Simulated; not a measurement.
**AlGaH (quartet): inputs that go wrong at distance Al1–Ga2 = 3.665 Å**

3 inputs are run for AlGaH (quartet) as typed; the log has to tell whether the result can be used and what must change.

Program: an electronic-structure code, Gaussian basis. Level of theory: the settings change from run to run. These are calculated values, not measurements.

16 further runs of the same task are left out: 14 that didn't finish, 2 set aside as unsound or not needed.

### 1 The system

The geometry derives from a PBE0/def2-TZVP stationary point (not a proven minimum). One bond is set to the value named and the two fragments are kept rigid. No spin-orbit coupling is included. The filled d shell of Ga may be among the frozen orbitals whatever the setting's name suggests; the logs give the count.

3 atoms, charge 0, spin multiplicity 4.

Atoms are counted from 1 here; the program's logs count them from 0.

Bond lengths: Ga2–H3 1.559 Å.

### 2 Try 1

Input file in.yaml:

```yaml
crystal:
  periodic: [false, false, false]
  atoms:
    - {symbol: Al, position_ang: [0.000000, 0.000000, 2.962900]}
    - {symbol: Ga, position_ang: [0.000000, 0.000000, -0.702100]}
    - {symbol: H, position_ang: [0.000000, 0.000000, -2.260800]}
basis:
  gaussian: {orbitals: 6-31G}
magnetization: {spin_polarized: false, initial_magnetization: 3}
correlation: {method: sc_nevpt2, electrons: all, active_space: {window: {electrons: 5, orbitals: 5}, states: [{multiplicity: 4, weights: [1, 1, 1, 1, 1, 1, 1, 1, 1, 1, 1, 1, 1, 1, 1, 1, 1, 1, 1, 1, 1, 1, 1, 1, 1, 1, 1, 1, 1, 1]}]}}
accuracy: high
```

Run with:

```
dft run in.yaml --threads 1 --pin off --events-out ev --progress --plain --max-ram 2393MiB
```

Log:

```text
Functional definition: HF
  name "HF"
  cite "Fock, Z. Phys. 61, 126 (1930) doi:10.1007/BF01340294"
  parent pbe
  exchange = exact_x
  correlation = 0
731 factors; integrals over basis functions are off by at most 5.4e-9 eV
mean field evaluation 1: about -58918.8018 eV, gradient 5.5e0 eV
mean field evaluation 2: about -58918.8245 eV, gradient 5.5e0 eV
mean field evaluation 4: about -58919.3878 eV, gradient 1.3e0 eV
mean field evaluation 8: about -58919.4428 eV, gradient 4.9e-1 eV
mean field evaluation 16: about -58919.4458 eV, gradient 9.5e-3 eV
mean field evaluation 32: about -58919.5751 eV, gradient 3.1e0 eV
mean field evaluation 64: about -58920.0311 eV, gradient 1.7e-6 eV
mean field evaluation 96: about -58919.5822 eV, gradient 1.9e-1 eV
mean field evaluation 128: about -58919.8058 eV, gradient 1.2e0 eV
mean field evaluation 160: about -58919.8261 eV, gradient 2.0e-3 eV
mean field evaluation 192: about -58919.8261 eV, gradient 1.7e-4 eV
mean field evaluation 224: about -58919.5858 eV, gradient 8.8e-1 eV
mean field -58920.03111461 eV, -2165.2712060304 hartree, gradient 2.1e-8 eV, S^2 3.750000; 18 other end points of the search recorded, 0 dependent functions left out
reference -58920.03111461 eV, -2165.2712060304 hartree; 24, 21 occupied and 20, 23 virtual orbitals, 731 factors
Error: 30 states are sought, and the space of determinants holds 24 states of this symmetry and spin
```

It took 3.7 s on 1 thread of Arm Neoverse V2, shared host.

Diagnosis: The run stopped with an error. The list of states asked for (weights, spin or count) can't be met. To mend it, mend what the message names.

### 3 Try 2

Input file in.yaml:

```yaml
crystal:
  periodic: [false, false, false]
  atoms:
    - {symbol: Al, position_ang: [0.000000, 0.000000, 2.962900]}
    - {symbol: Ga, position_ang: [0.000000, 0.000000, -0.702100]}
    - {symbol: H, position_ang: [0.000000, 0.000000, -2.260800]}
basis:
  gaussian: {orbitals: 6-31G}
magnetization: {spin_polarized: false, initial_magnetization: 3}
correlation: {method: fic_mrcisd_q, electrons: outside_noble_gas, active_space: {window: {electrons: 5, orbitals: 5}, places: [1, 2]}}
scf: {lower_state_search: off}
```

The command is unchanged.

Log:

```text
Error: invalid value for `correlation.active_space`: name one of window, places and ras
```

It took 0.03 s on 1 thread of Arm Neoverse V2, shared host.

Diagnosis: The run was refused. The active space is defined twice. To mend it, keep one definition.

### 4 Try 3

Input file in.yaml:

```yaml
crystal:
  periodic: [false, false, false]
  atoms:
    - {symbol: Al, position_ang: [0.000000, 0.000000, 2.962900]}
    - {symbol: Ga, position_ang: [0.000000, 0.000000, -0.702100]}
    - {symbol: H, position_ang: [0.000000, 0.000000, -2.260800]}
basis:
  gaussian: {orbitals: def2-SVPD}
magnetization: {spin_polarized: false, initial_magnetization: 3}
correlation: {active_space: {ras: {orbitals: [7, 3, 46], electrons: 14, max_holes: 2, max_particles: 2}, fixed_orbitals: true}}
accuracy: high
```

The command is unchanged.

Log:

```text
Functional definition: HF
  name "HF"
  cite "Fock, Z. Phys. 61, 126 (1930) doi:10.1007/BF01340294"
  parent pbe
  exchange = exact_x
  correlation = 0
1162 factors; integrals over basis functions are off by at most 4.2e-9 eV
mean field evaluation 1: about -58919.1837 eV, gradient 6.0e0 eV
mean field evaluation 2: about -58919.1971 eV, gradient 6.0e0 eV
mean field evaluation 4: about -58919.9229 eV, gradient 2.0e0 eV
mean field evaluation 8: about -58920.0264 eV, gradient 2.1e-1 eV
mean field evaluation 16: about -58920.0271 eV, gradient 4.7e-4 eV
mean field evaluation 32: about -58918.8662 eV, gradient 6.7e0 eV
mean field evaluation 64: about -58920.4924 eV, gradient 1.1e-8 eV
mean field evaluation 96: about -58920.2698 eV, gradient 6.4e-1 eV
mean field evaluation 128: about -58920.4899 eV, gradient 2.1e-1 eV
mean field evaluation 160: about -58920.0403 eV, gradient 5.7e-2 eV
mean field evaluation 192: about -58920.0263 eV, gradient 2.1e-1 eV
mean field -58920.49235019 eV, -2165.2881561252 hartree, gradient 4.5e-8 eV, S^2 3.750000; 17 other end points of the search recorded, 0 dependent functions left out
reference -58920.49235019 eV, -2165.2881561252 hartree; 24, 21 occupied and 46, 49 virtual orbitals, 1162 factors
Error: 14 electrons in 56 orbitals form no window around the highest filled level of the reference
```

Wall time 9.5 s (1 thread of Arm Neoverse V2, shared host).

What is wrong: The run stopped with an error. The electron count of the restricted space is wrong. Cure: count the correlated electrons again.

### 5 How the runs ended

```
try                level                ended                                                               cause    time
  1    NEVPT2(5,5)/6-31G  stopped by an error  the list of states asked for (weights, spin or count) can't be met   3.7 s
  2  MRCISD+Q(5,5)/6-31G              refused                                   the active space is defined twice  0.03 s
  3       CISD/def2-SVPD  stopped by an error                 the electron count of the restricted space is wrong   9.5 s
```

2 stopped by an error, 1 refused.
